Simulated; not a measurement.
# LiCl: under pressure, part 2 of 2

This session takes LiCl and sets out to follow cell and modes under pressure.

DFT PBE, scalar-relativistic, plane waves, PAW.

**3. Phonons at Γ at 4 GPa**

The COD entry's cell or inner coordinates are ideal or old and differ from later refinements, so a difference from it is no clean test against experiment.

Input file input.yaml:

```yaml
crystal:
  lattice:
    - [0.0, 2.4898792753, 2.4898792753]
    - [2.4898792753, 0.0, 2.4898792753]
    - [2.4898792753, 2.4898792753, 0.0]
  atoms:
    - { symbol: Li, position: [0.0, 0.0, 0.0] }
    - { symbol: Cl, position: [0.5, 0.5, 0.5] }
basis:
  ecutwfc: 420
kpoints:
  mp_grid: { grid: [8, 8, 8] }
hamiltonian:
  xc: pbe
scf:
  occupations: { method: fixed }
output:
  eigenvalues: true
phonons:
  method: dfpt
  dielectric: true
  rigid_motions: translations
  eigenvectors: true
```

On the command line:

```sh
$ dft run input.yaml --threads 1 --pin off --max-ram 1228MiB --backend cpu --events-out ev --progress --plain --runs-dir out
```

Log:

```text
Warning: RAYON_NUM_THREADS=1 ignored (pool sized by the plan → 1); use --threads N
Engine: dft, aarch64-unknown-linux-gnu
Pseudopotentials: kind: paw
Pseudopotential: Li, paw, valence charge 3, recommended cutoff 420 eV (normal), Li.paw
Pseudopotential: Cl, paw, valence charge 7, recommended cutoff 420 eV (normal), Cl.paw
Functional definition: PBE
  parameter kappa = 0.804
  parameter beta = 0.06672455060314922
  exchange = pbe_x(kappa = kappa, mu = beta*pi^2/3)
  correlation = pbe_c(beta = beta)
Crystal: 2 atoms, lattice volume = 30.872 Å³
Basis set: ecut = 420 eV, 609 PW (Γ), exchange–correlation on 48×48×48 points (8 copies of the dense FFT grid, shifted against one another)
Bands: 9, of which v1, the nominal top of the filled ones, is band 5 counted from 1 (4 counted from 0)
Symmetry: 48 space group operations
k-points: 59 of 512 (irreducible under 8 space group operations, time reversal used)
Non-local potential: Li, projectors of the file, l = 0: 3, l = 1: 2, l = 2: 1
Non-local potential: Cl, projectors of the file, l = 0: 2, l = 1: 2, l = 2: 2
PAW form: soft (Blöchl's): semilocal exchange-correlation on the pseudo side does not see the compensation charge
PAW one-centre angular grid: Li, 110 points (default); XC on 64 Gauss nodes
PAW one-centre angular grid: Cl, 110 points (default); XC on 64 Gauss nodes
Initial density: superposition of atomic densities (neutral atoms: chi_scale 0, normalization atom), corrected by the library's trained network
Initial wavefunctions: pseudopotential atomic-orbital guess
Functional: x = pbe(κ = 0.804, μ = 0.2195149727645171), c = pbe(β = 0.06672455060314922)
SCF iter   1: F=—  HF=-1287.796577 eV  |F-HF|=—  |Δ(HF+E_count)|=         —  Δρ=3.20e-4  dr2=3.07e-5  ethr=1.77e-3  ⟨swp⟩=5.2  Hψ=3391  notcnv=0  defer=104
preconditioner: auto → none  [insulator: Δε(μ)=6.833 eV  Ē_g=14.575 eV  n_scr=8 (ndim 8)  ℏωp=18.9 eV  f_vac=0.000  ε∞_Penn≈2.7]
SCF iter   2: F=—  HF=-1287.796450 eV  |F-HF|=—  |Δ(HF+E_count)|=   1.27e-4  Δρ=1.61e-4  dr2=9.88e-6  ethr=3.07e-7  ⟨swp⟩=2.4  Hψ=1383  notcnv=0  defer=111
SCF iter   3: F=—  HF=-1287.796439 eV  |F-HF|=—  |Δ(HF+E_count)|=   1.06e-5  Δρ=7.91e-5  dr2=1.65e-6  ethr=9.88e-8  ⟨swp⟩=2.3  Hψ=721  notcnv=0  defer=32
SCF iter   4: F=—  HF=-1287.796437 eV  |F-HF|=—  |Δ(HF+E_count)|=   1.89e-6  Δρ=2.06e-5  dr2=1.58e-7  ethr=1.65e-8  ⟨swp⟩=2.0  Hψ=767  notcnv=0  defer=3
SCF iter   5: F=—  HF=-1287.796437 eV  |F-HF|=—  |Δ(HF+E_count)|=   5.72e-8  Δρ=4.21e-6  dr2=6.26e-9  ethr=1.58e-9  ⟨swp⟩=2.5  Hψ=748  notcnv=0  defer=3
SCF iter   6: F=-1287.796437 eV  HF=-1287.796437 eV  |F-HF|=1.82e-12  |Δ(HF+E_count)|=   2.08e-9  Δρ=1.32e-7  dr2=4.50e-12  ethr=1.00e-12  ⟨swp⟩=6.6  Hψ=3476  notcnv=0
SCF 1 converged in 6 iterations: F = -1287.796437 eV  dr2 = 4.50e-12
DFPT response loops at Γ: preconditioner auto → none (the input reference at scf.mixing.eps_inf says where Resta's filter doesn't serve); β = 0.50; Broyden in place of MSR1
SCF converged after 6 iterations
Free energy (F): -1287.796437 eV
Harris-Foulkes:  -1287.796437 eV  (|F-HF|=1.82e-12)
Internal energy: -1287.796437 eV  (E = F + TS)
E sigma→0 (E₀):  -1287.796437 eV
Fermi energy:    2.515479 eV
--- Per-component energies (eV) ---
  E_band       = -96.411952
  E_kinetic    = 184.982997
  E_local      = -306.361673  (includes V_loc(G=0)·N_el)
  E_nonlocal   = -4.610486
  E_hartree    = 88.463800
  E_xc         = -119.141188
  E_vxc        = -137.573902  (∫ρ·V_xc dr)
  E_paw        = -680.481977  (= ΣΔE_a)
  E_vpaw       = -9.776580  (= ΣTr[D̂ρ^β])
  E_aug_tail   = 0.000118  (compensation charges beyond the density's cutoff)
  E_ewald      = -450.648029
  E_smearing   = -0.000000  (= −TS)
  E_closure    = 0.000000  (closes the sum)
  Σ components = -1287.796437   (vs F -1287.796437, Δ=0.00e0)
--- Band table (eV; the first three rows and the last of 59) ---
  k-point 0: bands = ["-40.8531", "-11.2178", "2.5155", "2.5155", "2.5155", "9.3890", "14.3519", "14.3519", "14.3519"]
  k-point 1: bands = ["-40.8524", "-11.1271", "1.9227", "2.4673", "2.4673", "9.8474", "13.6703", "14.3323", "14.3323"]
  k-point 2: bands = ["-40.8509", "-10.8939", "0.7312", "2.3581", "2.3581", "10.0539", "13.2176", "13.2176", "13.8524"]
  k-point 58: bands = ["-40.8474", "-10.2205", "0.0632", "0.0632", "1.2984", "12.3225", "12.8364", "13.1664", "13.1664"]
--- Phonons (Γ-DFPT): 2 representative perturbations + reference, on 59 of 512 k-points (Σ response iterations 8) ---
  k mesh reduced under 8 symmetry operations, with k and −k counted as one. Each operation leaves every solved perturbation unchanged. A smaller set is not considered because the run solves the response to a homogeneous field
  ASR residual: 5.367e-5 → 0.000e0 eV/Å²; symmetrization residual: 2.334e-7 eV/Å²
  ASR residual per site (eV/Å²): 5.32e-5 5.37e-5
  Γ frequencies (cm⁻¹): 0.00 0.00 0.00 236.91 236.91 236.91
  ε∞ (high-frequency dielectric tensor):
        3.082275    -0.000000    -0.000000
        0.000000     3.082275    -0.000000
        0.000000     0.000000     3.082275
  ε⁰ (static dielectric tensor: ions relaxed, cell fixed):
        9.767571    -0.000000    -0.000000
        0.000000     9.767571     0.000000
       -0.000000     0.000000     9.767571
  ε⁰ − ε∞ (ionic part):
        6.685297     0.000000    -0.000000
        0.000000     6.685297     0.000000
       -0.000000     0.000000     6.685297
  softest optical mode at Γ: 236.91 cm⁻¹; the repairs (sum rule, projections) moved no ω² at Γ by more than (1.46 cm⁻¹)²
  Born effective charges Z* (e; rows j = field, columns β = displacement):
    site 0:
         1.16891    0.00000   -0.00000
        -0.00000    1.16891    0.00000
         0.00000   -0.00000    1.16891
    site 1:
        -1.16891   -0.00000    0.00000
         0.00000   -1.16891   -0.00000
         0.00000    0.00000   -1.16891
  Z* charge neutrality: 2.352e-5 e pre-enforcement
  k-mesh period / interband length: 28.2 Å / 1.29 Å = 21.78 at k = (0.0000, 0.0000, -0.5000), direct gap 7.124 eV — 14 or more, which is no proof of convergence
  optical modes at Γ without the LO–TO term, one row a degenerate level:
      ω (cm⁻¹)  modes    IR ((D/Å)²/amu)
        236.91      3            16.2941
  optical modes at Γ + LO–TO along q̂ = [1.0000, 0.0000, 0.0000]:
      ω (cm⁻¹)  modes    IR ((D/Å)²/amu)
        236.91      2            10.8627
        421.74      1             5.4314
  optical modes at Γ + LO–TO along q̂ = [0.0000, 1.0000, 0.0000]:
      ω (cm⁻¹)  modes    IR ((D/Å)²/amu)
        236.91      2            10.8627
        421.74      1             5.4314
  optical modes at Γ + LO–TO along q̂ = [0.0000, 0.0000, 1.0000]:
      ω (cm⁻¹)  modes    IR ((D/Å)²/amu)
        236.91      2            10.8627
        421.74      1             5.4314
```

Wall time 6.2 s (1 thread of Arm Neoverse V2, shared host); peak memory 0.34 GiB.

The optical modes at Γ, the three translations left out and without the macroscopic field of LO modes (i: imaginary):

```
cm⁻¹   THz  modes  IR intensity ((D/Å)²/amu)
 237  7.10      3                      16.29
```

Born effective charges (e), diagonal parts, one row a distinct site:

```
atom   Z*xx   Z*yy   Z*zz   mean
 Li1   1.17   1.17   1.17   1.17
 Cl2  -1.17  -1.17  -1.17  -1.17
```

Each polar mode adds Δε = (4.92064×10⁷/V)·S/ν² along x (S its oscillator strength in e²/amu, ν in cm⁻¹, V = 30.87 Å³):

```
ν (cm⁻¹)    S_xx    Δε
   236.9  0.2354  6.69
```

The sum is 6.69; with ε∞,xx = 3.08 that makes 9.77, and the run's static tensor has 9.77.

For a wave vector along x the longitudinal modes lie at 422 cm⁻¹. The Lyddane–Sachs–Teller product Π(ν_LO/ν_TO)² = 3.17 matches ε0/ε∞ = 3.17.

**4. Pressure by pressure**

– marks what wasn't computed in this session; modes, where two pressures or more have them, stand by rank, without the LO field. With fixed occupations a gap that closes under pressure can go unseen.

|  | 0 GPa | 4 GPa |
| --- | --- | --- |
| volume (Å³/atom) | 17.08 | 15.44 |
| gap on the mesh (eV) | 6.26 | 6.83 |
| ε∞, mean | – | 3.08 |
| ε0, mean | – | 9.8 |

**5. Summary of results**

This closing draws on all 2 parts.

| quantity | value |
| --- | --- |
| optical modes at Γ (without the LO field) at 4 GPa | 237 cm⁻¹ |
| ε∞, principal values at 4 GPa | 3.08 |
| volume at 4 GPa | 0.904 of that at rest |

At 4 GPa the volume is 9.6 % smaller. The gap on the mesh goes from 6.26 to 6.83 eV.

These are semilocal Kohn-Sham gaps, which aren't the measured quantity. Such gaps usually fall short of the measured ones.
